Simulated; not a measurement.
Debugging a charge-density difference against the sublattices of Ga3Sb, space group I4/mmm (the DFT code, driven from Python).

Script `run_drho.py`:
```python
"""Density difference of Ga3Sb against its sublattices."""

import dft as az
import numpy as np

vectors0 = np.array([
    [-2.158799, 2.158799, 4.760484],
    [2.158799, -2.158799, 4.760484],
    [2.158799, 2.158799, -4.760484],
])
sites = [
    ("Ga", (0.75, 0.25, 0.5)),
    ("Ga", (0.25, 0.75, 0.5)),
    ("Ga", (0.5, 0.5, 0.0)),
    ("Sb", (0.0, 0.0, 0.0)),
]


def crystal_on(cell):
    crystal = az.Crystal(lattice=az.Lattice.of(cell))
    for symbol, position in sites:
        crystal = crystal.atom(symbol, position)
    return crystal

# same cell, cutoff and mesh for the crystal and its parts
def solve(crystal):
    return (
        crystal.calculation()
        .occupations("fermi_dirac", width=0.15)
        .functional("PBEsol")
        .pseudopotentials("gth")
        .basis(460, grid_basis="typed")
        .kpoints(8, 8, 8)
        .density()
        .run(threads=1)
    )


whole = solve(crystal_on(vectors0))
difference = whole.density().channels[0].density_e_per_ang3.copy()
binding = whole.report["free_energy_ev"]
for element in ["Ga", "Sb"]:
    part = az.Crystal(lattice=az.Lattice.of(vectors0))
    for symbol, position in sites:
        if symbol == element:
            part = part.atom(symbol, position)
    alone = solve(part)
    difference -= alone.density().channels[0].density_e_per_ang3
    binding -= alone.report["free_energy_ev"]
    print(f"{element} sublattice: {alone.report['n_electrons']:g} electrons, {alone.report['n_iterations']} iterations")

voxel = abs(np.linalg.det(vectors0)) / difference.size
print(f"energy of the crystal less its unpolarised sublattices: {binding / len(sites):.4f} eV/atom")
print(f"net charge of the difference {difference.sum() * voxel:.5f} e, charge rearranged {0.5 * np.abs(difference).sum() * voxel:.3f} e")
print(f"extremes {difference.min():.4f} and {difference.max():.4f} e/A^3")
for (symbol, position) in sites:
    index = tuple(int(round(p * n)) % n for p, n in zip(position, difference.shape))
    print(f"  change of the pseudo-density at the grid point nearest {symbol}: {difference[index]:+.4f} e/A^3")
profile = difference.mean(axis=(0, 1))
print("planar mean along the third vector:", np.round(profile[:: max(len(profile) // 12, 1)], 4))
```

```console
$ python run_drho.py
Traceback (most recent call last):
  File "run_drho.py", line 39, in <module>
    whole = solve(crystal_on(vectors0))
  File "run_drho.py", line 31, in solve
    .pseudopotentials("gth")
     ~~~~~~~~~~~~~~~~^^^^^^^
  ...
dft.errors.InputError: .pseudopotentials('gth'): not one of nc, nc_fr, paw, paw_fr, all_electron  [hamiltonian.pseudopotentials.kind]
$ echo $?
1
```
(Library frames cut from the traceback.)

Find the fault and give the corrected script.

The fault: that kind of potential isn't served. The correction:

```diff
--- before
+++ after
@@ -30,3 +30,2 @@
         .functional("PBEsol")
-        .pseudopotentials("gth")
         .basis(460, grid_basis="typed")
```

With that change:

Running `python run_drho.py` prints:
```text
Ga sublattice: 39 electrons, 6 iterations
Sb sublattice: 15 electrons, 6 iterations
energy of the crystal less its unpolarised sublattices: -0.9719 eV/atom
net charge of the difference -0.00000 e, charge rearranged 0.343 e
extremes -0.0491 and 0.0397 e/A^3
  change of the pseudo-density at the grid point nearest Ga: -0.0491 e/A^3
  change of the pseudo-density at the grid point nearest Ga: -0.0491 e/A^3
  change of the pseudo-density at the grid point nearest Ga: -0.0006 e/A^3
  change of the pseudo-density at the grid point nearest Sb: +0.0397 e/A^3
planar mean along the third vector: [ 0.0009  0.0003 -0.0003 -0.0001  0.0004  0.0002 -0.0007 -0.0009 -0.0001
  0.0004  0.0001 -0.0004  0.      0.0009]
```

The fields are valence quantities on the plane-wave grid; their values near the nuclei depend on the potentials. This cell is a computed structure, which may not be the phase found in nature. Charge moved counts every rearrangement, bonding and polarisation too, and is no transfer between atoms; the bare sublattices are artificial references. Values near the nuclei depend on the potentials. The whole script took 18 s on 1 thread of Arm Neoverse V1, on a shared host, peak memory 0.5 GiB.
